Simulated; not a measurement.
**BeMg− (doublet): one geometry, many settings at distance Be1–Mg2 = 4.990 Å**

What do other methods and options give for BeMg− (doublet) at this geometry, and how long do they take?

The runs use an electronic-structure code, Gaussian basis; the settings change from run to run.

22 further runs of the same task are left out: 2 for a known fault of the program, 19 that didn't finish, 1 set aside as unsound or not needed.

## Step 1: The geometry

The geometry derives from a PBE0/def2-TZVPD stationary point (not a proven minimum). One bond is set to the value named and the two fragments are kept rigid.

2 atoms, charge -1, spin multiplicity 2.

Atoms are counted from 1 here; the program's logs count them from 0.

No contacts short enough for the rule that draws bonds.

## Step 2: MP2 on ROHF/STO-3G

in.yaml

```yaml
crystal:
  periodic: [false, false, false]
  atoms:
    - {symbol: Be, position_ang: [0.000000, 0.000000, 0.000000]}
    - {symbol: Mg, position_ang: [0.000000, 0.000000, 4.990000]}
basis:
  gaussian: {orbitals: STO-3G, fitting: {mean_field: def2-universal-jkfit}}
total_charge: -1
magnetization: {spin_polarized: false, initial_magnetization: 1}
hamiltonian: {pseudopotentials: {relativity: scalar}}
correlation: {method: mp2, electrons: all}
accuracy: high
output: {forces: true}
```

Run with:

```console
$ dft run in.yaml --threads 1 --pin off --events-out ev --progress --plain --max-ram 2393MiB
```

The program printed:

```text
Functional definition: HF
  name "HF"
  cite "Fock, Z. Phys. 61, 126 (1930) doi:10.1007/BF01340294"
  parent pbe
  exchange = exact_x
  correlation = 0
163 factors; integrals over basis functions are off by at most 6.5e-3 eV
mean field evaluation 1: about -5751.8711 eV, gradient 4.5e0 eV
mean field evaluation 2: about -5751.9142 eV, gradient 4.6e-1 eV
mean field evaluation 4: about -5751.9154 eV, gradient 7.4e-5 eV
mean field evaluation 8: about -5751.9184 eV, gradient 6.6e-2 eV
mean field evaluation 16: about -5751.9154 eV, gradient 1.2e-3 eV
mean field -5751.92133487 eV, -211.3792102641 hartree, gradient 4.6e-8 eV, S^2 0.750000; 7 other end points of the search recorded, 0 dependent functions left out
mean field evaluation 32: about -5751.9153 eV, gradient 8.2e-2 eV
mean field evaluation 64: about -5751.9155 eV, gradient 1.7e-1 eV
mean field evaluation 96: about -5751.7678 eV, gradient 1.2e0 eV
reference -5751.92133487 eV, -211.3792102641 hartree; 9, 8 occupied and 5, 6 virtual orbitals, 163 factors
second order -1.44225370 eV of doubles, -0.00000569 eV of singles
the calculation of the forces begins
Total energy: -5753.36359426 eV, -211.4322123192 hartree
Relativity: scalar
Atom 0 at     0.000000     0.000000     0.000000 Å, force    -0.000000     0.000000     0.030239 eV/Å
Atom 1 at     0.000000     0.000000     4.990000 Å, force     0.000000    -0.000000    -0.030239 eV/Å
Dipole moment:     0.000000    -0.000000     3.665067 e Å
```

Run time: 0.3 s. Hardware: 1 thread of Arm Neoverse V1, shared host.

## Step 3: CCSD(T) on UHF/aug-cc-pVDZ

in.yaml

```yaml
crystal:
  periodic: [false, false, false]
  atoms:
    - {symbol: Be, position_ang: [0.000000, 0.000000, 0.000000]}
    - {symbol: Mg, position_ang: [0.000000, 0.000000, 4.990000]}
basis:
  gaussian: {orbitals: aug-cc-pVDZ, point_charges: [{charge: 1.00, position_ang: [4.831, -0.845, -0.897]}]}
total_charge: -1
magnetization: {spin_polarized: true, initial_magnetization: 1}
correlation: {method: ccsd_t, electrons: all, diis_vectors: 1}
scf: {omitted_lower_state_checks: [cluster_reference]}
```

Launched as before.

The program printed, shortened:

```text
Functional definition: HF
  name "HF"
  cite "Fock, Z. Phys. 61, 126 (1930) doi:10.1007/BF01340294"
  parent pbe
[...]
473 factors; integrals over basis functions are off by at most 4.6e-4 eV
[...]
mean field -5831.75122022 eV, -214.3129044400 hartree, gradient 4.7e-6 eV, S^2 0.918224; 6 other end points of the search recorded, 0 dependent functions left out
reference -5831.75122022 eV, -214.3129044400 hartree; 9, 8 occupied and 41, 42 virtual orbitals, 473 factors
second order -1.36620645 eV of doubles, -0.00000000 eV of singles
cycle   1  -1.76785692 eV  change   -4.0e-1 eV  update   1.0e-1
[...]
cycle  25  -2.26265880 eV  change    3.9e-6 eV  update   5.2e-6
perturbative correction -0.02530147 eV, -0.0009298118 hartree
Total energy: -5834.03918049 eV, -214.3969854292 hartree
Checks for a lower state left out: cluster_reference
```

Wall time 4.8 s (1 thread of Arm Neoverse V1, shared host).

From the report: ⟨S²⟩ of the determinant 0.918 (pure doublet: 0.75); correlation -2.2880 eV; T1 0.040; largest double amplitude 0.12.

## Step 4: NEVPT4(SD)(3,3)/6-31G*

in.yaml

```yaml
crystal:
  periodic: [false, false, false]
  atoms:
    - {symbol: Be, position_ang: [0.000000, 0.000000, 0.000000]}
    - {symbol: Mg, position_ang: [0.000000, 0.000000, 4.990000]}
basis:
  gaussian: {orbitals: "6-31G*"}
total_charge: -1
magnetization: {spin_polarized: false, initial_magnetization: 1}
correlation: {method: fic_nevpt4_sd, electrons: outside_noble_gas, active_space: {window: {electrons: 3, orbitals: 3}}}
```

Same command.

The program printed, shortened:

```text
Functional definition: HF
  name "HF"
  cite "Fock, Z. Phys. 61, 126 (1930) doi:10.1007/BF01340294"
  parent pbe
[...]
276 factors; integrals over basis functions are off by at most 2.8e-4 eV
[...]
mean field -5826.77453042 eV, -214.1300144633 hartree, gradient 9.7e-7 eV, S^2 0.750000; 14 other end points of the search recorded, 0 dependent functions left out
reference -5826.77453042 eV, -214.1300144633 hartree; 9, 8 occupied and 25, 26 virtual orbitals, 276 factors
state -5827.26702410 eV, -214.1481132723 hartree
state -5827.26702410 eV, -214.1481132723 hartree; corrected -5828.89111225 eV, -214.2077974110 hartree
state -5827.09509196 eV, -214.1417948825 hartree
state -5827.09509196 eV, -214.1417948825 hartree; corrected -5828.91716020 eV, -214.2087546555 hartree
state -5827.09509196 eV, -214.1417948825 hartree; corrected -5828.91716020 eV, -214.2087546555 hartree
the orbitals are reached from a further start. From the first start the search ends at -5827.26683364 eV, -214.1481062728 hartree
WARN: the results are in doubt because another end's mean lies 0.172 eV lower, and its corrected mean 0.026 eV higher
Total energy: -5828.91716020 eV, -214.2087546555 hartree
In doubt: another end's mean lies 0.172 eV lower, and its corrected mean 0.026 eV higher
```

Wall time 1.7 s (1 thread of Arm Neoverse V1, shared host).

From the report: 4 determinants; active occupations 1.92, 1.00, 0.08. Mind the lines of doubt at the end of the log.

## Step 5: CCSD(T)/6-31G

in.yaml

```yaml
crystal:
  periodic: [false, false, false]
  atoms:
    - {symbol: Be, position_ang: [0.000000, 0.000000, 0.000000]}
    - {symbol: Mg, position_ang: [0.000000, 0.000000, 4.990000]}
basis:
  gaussian: {orbitals: 6-31G}
total_charge: -1
magnetization: {spin_polarized: true, initial_magnetization: 1}
hamiltonian: {xc: {name: PBE0}, pseudopotentials: {relativity: scalar}}
correlation: {method: ccsd_t, electrons: outside_noble_gas, diis_vectors: 4}
```

Same command.

The program printed, shortened:

```text
Functional definition: PBE0
  name "PBE0"
  cite "Adamo & Barone, J. Chem. Phys. 110, 6158 (1999) doi:10.1063/1.478522"
  cite "Perdew, Burke & Ernzerhof, Phys. Rev. Lett. 77, 3865 (1996) doi:10.1103/PhysRevLett.77.3865"
  parent pbe
[...]
257 factors; integrals over basis functions are off by at most 2.7e-4 eV
[...]
mean field -5846.64451416 eV, -214.8602228972 hartree, gradient 8.0e-8 eV, S^2 0.756611; 12 other end points of the search recorded, 0 dependent functions left out
6 core orbitals not correlated: weight in the atoms' cores, before any rotation towards them, 1.000 or more for the frozen orbitals, at most 0.000 for the correlated occupied ones
reference -5834.37646793 eV, -214.4093805139 hartree; 3, 2 occupied and 13, 14 virtual orbitals, 257 factors
second order -1.08191320 eV of doubles, -0.04535239 eV of singles
cycle   1  -1.57049239 eV  change   -4.7e-1 eV  update   1.1e-1
[...]
cycle  15  -2.01248057 eV  change   -3.2e-6 eV  update   2.9e-6
perturbative correction -0.01680718 eV, -0.0006176524 hartree
WARN: these amplitudes may be one of several solutions (largest doubles amplitude 0.16, level shift 0.26 eV)
Total energy: -5836.40575568 eV, -214.4839554632 hartree
Relativity: scalar
```

Run time: 6.5 s. Hardware: 1 thread of Arm Neoverse V1, shared host.

From the report: ⟨S²⟩ of the determinant 0.757 (pure doublet: 0.75); correlation -2.0293 eV; T1 0.053; largest double amplitude 0.16. The orbitals are Kohn-Sham ones, so correlation energy and T1 don't compare with those on Hartree-Fock orbitals. The report flags that the cluster equations may have other roots.

## Step 6: CCSD(T) on ROHF/def2-SVPD

in.yaml

```yaml
crystal:
  periodic: [false, false, false]
  atoms:
    - {symbol: Be, position_ang: [0.000000, 0.000000, 0.000000]}
    - {symbol: Mg, position_ang: [0.000000, 0.000000, 4.990000]}
basis:
  gaussian: {orbitals: def2-SVPD}
total_charge: -1
magnetization: {spin_polarized: false, initial_magnetization: 1}
correlation: {method: ccsd_t, electrons: outside_noble_gas}
scf: {lower_state_search: off}
```

Launched as before.

The program printed, shortened:

```text
Functional definition: HF
  name "HF"
  cite "Fock, Z. Phys. 61, 126 (1930) doi:10.1007/BF01340294"
  parent pbe
[...]
309 factors; integrals over basis functions are off by at most 2.0e-4 eV
[...]
mean field -5825.05875784 eV, -214.0669609839 hartree, gradient 1.9e-6 eV, S^2 0.750000; 0 other end points of the search recorded, 0 dependent functions left out
6 core orbitals not correlated: weight in the atoms' cores, before any rotation towards them, 1.000 or more for the frozen orbitals, at most 0.000 for the correlated occupied ones
reference -5825.05875784 eV, -214.0669609839 hartree; 3, 2 occupied and 24, 25 virtual orbitals, 309 factors
second order -1.31319693 eV of doubles, -0.00932619 eV of singles
cycle   1  -1.80840373 eV  change   -5.1e-1 eV  update   1.1e-1
[...]
cycle  15  -2.24915135 eV  change   -2.5e-6 eV  update   3.2e-6
perturbative correction -0.04204777 eV, -0.0015452269 hartree
WARN: these amplitudes may be one of several solutions (largest doubles amplitude 0.09, level shift 0.16 eV)
Total energy: -5827.34995695 eV, -214.1511609983 hartree
Checks for a lower state left out: stability, starts, cluster_reference, orbital_swaps, neighbouring_geometries, increment
```

Wall time 0.33 s (1 thread of Arm Neoverse V1, shared host).

From the report: correlation -2.2912 eV; T1 0.068; largest double amplitude 0.09. The report flags that the cluster equations may have other roots.

## Step 7: CCSD on ROHF/6-31G

in.yaml

```yaml
crystal:
  periodic: [false, false, false]
  atoms:
    - {symbol: Be, position_ang: [0.000000, 0.000000, 0.000000]}
    - {symbol: Mg, position_ang: [0.000000, 0.000000, 4.990000]}
basis:
  gaussian: {orbitals: 6-31G}
total_charge: -1
magnetization: {spin_polarized: false, initial_magnetization: 1}
correlation: {method: ccsd, electrons: outside_noble_gas}
```

The command is unchanged.

The program printed, shortened:

```text
Functional definition: HF
  name "HF"
  cite "Fock, Z. Phys. 61, 126 (1930) doi:10.1007/BF01340294"
  parent pbe
[...]
257 factors; integrals over basis functions are off by at most 2.7e-4 eV
[...]
mean field -5826.74943541 eV, -214.1290922387 hartree, gradient 3.3e-7 eV, S^2 0.750000; 18 other end points of the search recorded, 0 dependent functions left out
[...]
determinant -5826.74943541 eV, -214.1290922387 hartree, with singles and doubles -5828.72238584 eV, -214.2015968297 hartree
determinant -5826.61248373 eV, -214.1240593574 hartree, with singles and doubles -5828.59907955 eV, -214.1970654070 hartree
determinant -5825.69408170 eV, -214.0903087051 hartree, with singles and doubles -5827.62666289 eV, -214.1613297540 hartree
determinant -5825.13550781 eV, -214.0697814933 hartree, with singles and doubles -5827.17822072 eV, -214.1448498080 hartree
determinant -5823.70809993 eV, -214.0173252212 hartree, with singles and doubles -5825.48415419 eV, -214.0825940115 hartree
determinant -5823.57354232 eV, -214.0123803203 hartree, with singles and doubles -5825.31109181 eV, -214.0762340863 hartree
determinant -5826.74943541 eV, -214.1290922387 hartree, with singles and doubles -5828.72059368 eV, -214.2015309689 hartree
determinant -5826.61248373 eV, -214.1240593574 hartree, with singles and doubles -5828.59524926 eV, -214.1969246465 hartree
6 core orbitals not correlated: weight in the atoms' cores, before any rotation towards them, 1.000 or more for the frozen orbitals, at most 0.000 for the correlated occupied ones
reference -5826.74943541 eV, -214.1290922387 hartree; 3, 2 occupied and 13, 14 virtual orbitals, 257 factors
second order -1.07569488 eV of doubles, -0.01262011 eV of singles
cycle   1  -1.97115746 eV  change    8.0e-7 eV  update   1.6e-6
Total energy: -5828.72059288 eV, -214.2015309395 hartree
```

It took 1.1 s on 1 thread of Arm Neoverse V1, shared host.

From the report: correlation -1.9712 eV; T1 0.024; largest double amplitude 0.15.

## Step 8: CISD/def2-SVP

in.yaml

```yaml
crystal:
  periodic: [false, false, false]
  atoms:
    - {symbol: Be, position_ang: [0.000000, 0.000000, 0.000000]}
    - {symbol: Mg, position_ang: [0.000000, 0.000000, 4.990000]}
basis:
  gaussian: {orbitals: def2-SVP}
total_charge: -1
magnetization: {spin_polarized: false, initial_magnetization: 1}
correlation: {active_space: {ras: {orbitals: [2, 1, 18], electrons: 5, max_holes: 2, max_particles: 2}, fixed_orbitals: true}}
```

Same command.

The program printed, shortened:

```text
Functional definition: HF
  name "HF"
  cite "Fock, Z. Phys. 61, 126 (1930) doi:10.1007/BF01340294"
  parent pbe
[...]
272 factors; integrals over basis functions are off by at most 2.4e-4 eV
[...]
mean field -5824.93473835 eV, -214.0624033518 hartree, gradient 4.1e-6 eV, S^2 0.750000; 19 other end points of the search recorded, 0 dependent functions left out
reference -5824.93473835 eV, -214.0624033518 hartree; 9, 8 occupied and 18, 19 virtual orbitals, 272 factors
state -5826.90493373 eV, -214.1348066966 hartree
Total energy: -5826.90493373 eV, -214.1348066966 hartree
```

Run time: 0.9 s. Hardware: 1 thread of Arm Neoverse V1, shared host.

From the report: 1,115 determinants.

## Step 9: CCSDT(Q)/B/cc-pVDZ

in.yaml

```yaml
crystal:
  periodic: [false, false, false]
  atoms:
    - {symbol: Be, position_ang: [0.000000, 0.000000, 0.000000]}
    - {symbol: Mg, position_ang: [0.000000, 0.000000, 4.990000]}
basis:
  gaussian: {orbitals: cc-pVDZ}
total_charge: -1
magnetization: {spin_polarized: true, initial_magnetization: 1}
hamiltonian: {xc: {name: PBE0}}
correlation: {method: ccsdt_q_b, electrons: outside_noble_gas, diis_vectors: 4}
scf: {omitted_lower_state_checks: [cluster_reference]}
```

Same command.

The program printed, shortened:

```text
Functional definition: PBE0
  name "PBE0"
  cite "Adamo & Barone, J. Chem. Phys. 110, 6158 (1999) doi:10.1063/1.478522"
  cite "Perdew, Burke & Ernzerhof, Phys. Rev. Lett. 77, 3865 (1996) doi:10.1103/PhysRevLett.77.3865"
  parent pbe
[...]
546 factors; integrals over basis functions are off by at most 1.1e-7 eV
[...]
mean field -5839.56048412 eV, -214.5998895951 hartree, gradient 5.1e-6 eV, S^2 0.758647; 15 other end points of the search recorded, 0 dependent functions left out
6 core orbitals not correlated: weight in the atoms' cores, before any rotation towards them, 1.000 or more for the frozen orbitals, at most 0.000 for the correlated occupied ones
reference -5827.37284898 eV, -214.1520022648 hartree; 3, 2 occupied and 23, 24 virtual orbitals, 546 factors
second order -1.46076464 eV of doubles, -0.04636700 eV of singles
cycle   1  -1.91024413 eV  change   -4.5e-1 eV  update   9.6e-2
[...]
cycle  23  -2.32221721 eV  change    3.3e-7 eV  update   4.0e-7
perturbative correction -0.00106381 eV, -0.0000390943 hartree
WARN: these amplitudes may be one of several solutions (largest doubles amplitude 0.13, level shift 0.35 eV)
Total energy: -5829.69613001 eV, -214.2373812677 hartree
Checks for a lower state left out: cluster_reference
```

It took 12 s on 1 thread of Arm Neoverse V1, shared host.

From the report: ⟨S²⟩ of the determinant 0.759 (pure doublet: 0.75); correlation -2.3233 eV; T1 0.021; largest double amplitude 0.13. The orbitals are Kohn-Sham ones, so correlation energy and T1 don't compare with those on Hartree-Fock orbitals. The report flags that the cluster equations may have other roots.

## Step 10: CCSD on UHF/aug-cc-pVDZ

in.yaml

```yaml
crystal:
  periodic: [false, false, false]
  atoms:
    - {symbol: Be, position_ang: [0.000000, 0.000000, 0.000000]}
    - {symbol: Mg, position_ang: [0.000000, 0.000000, 4.990000]}
basis:
  gaussian: {orbitals: aug-cc-pVDZ}
total_charge: -1
magnetization: {spin_polarized: true, initial_magnetization: 1}
correlation: {method: ccsd, electrons: outside_noble_gas}
scf: {omitted_lower_state_checks: [cluster_reference]}
```

Launched as before.

The program printed, shortened:

```text
Functional definition: HF
  name "HF"
  cite "Fock, Z. Phys. 61, 126 (1930) doi:10.1007/BF01340294"
  parent pbe
[...]
473 factors; integrals over basis functions are off by at most 4.6e-4 eV
[...]
mean field -5827.80091928 eV, -214.1677335583 hartree, gradient 1.3e-8 eV, S^2 0.874512; 24 other end points of the search recorded, 0 dependent functions left out
6 core orbitals not correlated: weight in the atoms' cores, before any rotation towards them, 1.000 or more for the frozen orbitals, at most 0.000 for the correlated occupied ones
reference -5827.80091928 eV, -214.1677335583 hartree; 3, 2 occupied and 41, 42 virtual orbitals, 473 factors
second order -1.37791077 eV of doubles, -0.00000000 eV of singles
cycle   1  -1.81390867 eV  change   -4.4e-1 eV  update   1.1e-1
[...]
cycle  17  -2.28582221 eV  change    8.6e-7 eV  update   4.0e-6
Total energy: -5830.08674150 eV, -214.2517359752 hartree
Checks for a lower state left out: cluster_reference
```

Run time: 9 s. Hardware: 1 thread of Arm Neoverse V1, shared host.

From the report: ⟨S²⟩ of the determinant 0.875 (pure doublet: 0.75); correlation -2.2858 eV; T1 0.079; largest double amplitude 0.11.

## Step 11: All runs side by side

Where basis and cores are those of an earlier FCI/aug-cc-pVDZ run (-5830.1687 eV), and the state is the same kind, the miss against it is given. † marks a result that the program doubts.

```tsv
level	correlated	functions	energy (eV)	from FCI (meV)	time
MP2 on ROHF/STO-3G (relativity set)	all	14	-5753.3636		0.3 s
CCSD(T) on UHF/aug-cc-pVDZ (beside a point charge)	all	50	-5834.0392		4.8 s
NEVPT4(SD)(3,3)/6-31G* †	outside noble gas	34	-5828.9172		1.7 s
CCSD(T)/6-31G (on PBE0 orbitals, relativity set) †	outside noble gas	22	-5836.4058		6.5 s
CCSD(T) on ROHF/def2-SVPD †	outside noble gas	33	-5827.3500		0.33 s
CCSD on ROHF/6-31G	outside noble gas	22	-5828.7206		1.1 s
CISD/def2-SVP	outside noble gas	27	-5826.9049		0.9 s
CCSDT(Q)/B/cc-pVDZ (on PBE0 orbitals) †	outside noble gas	32	-5829.6961		12 s
CCSD on UHF/aug-cc-pVDZ	outside noble gas	50	-5830.0867	82.0	9 s
```

## Step 12: Summary of results

| quantity | value |
| --- | --- |
| runs | 9 |
| quickest | MP2 on ROHF/STO-3G (relativity set), 0.3 s |
| slowest | CCSDT(Q)/B/cc-pVDZ (on PBE0 orbitals) †, 12 s |

What this shows: Total energies in different bases, with other cores or another treatment of relativity can't be set against each other. CCSDT(Q)/B/cc-pVDZ (on PBE0 orbitals) † took 40 times as long as MP2 on ROHF/STO-3G (relativity set); the jobs differ in more than the method.
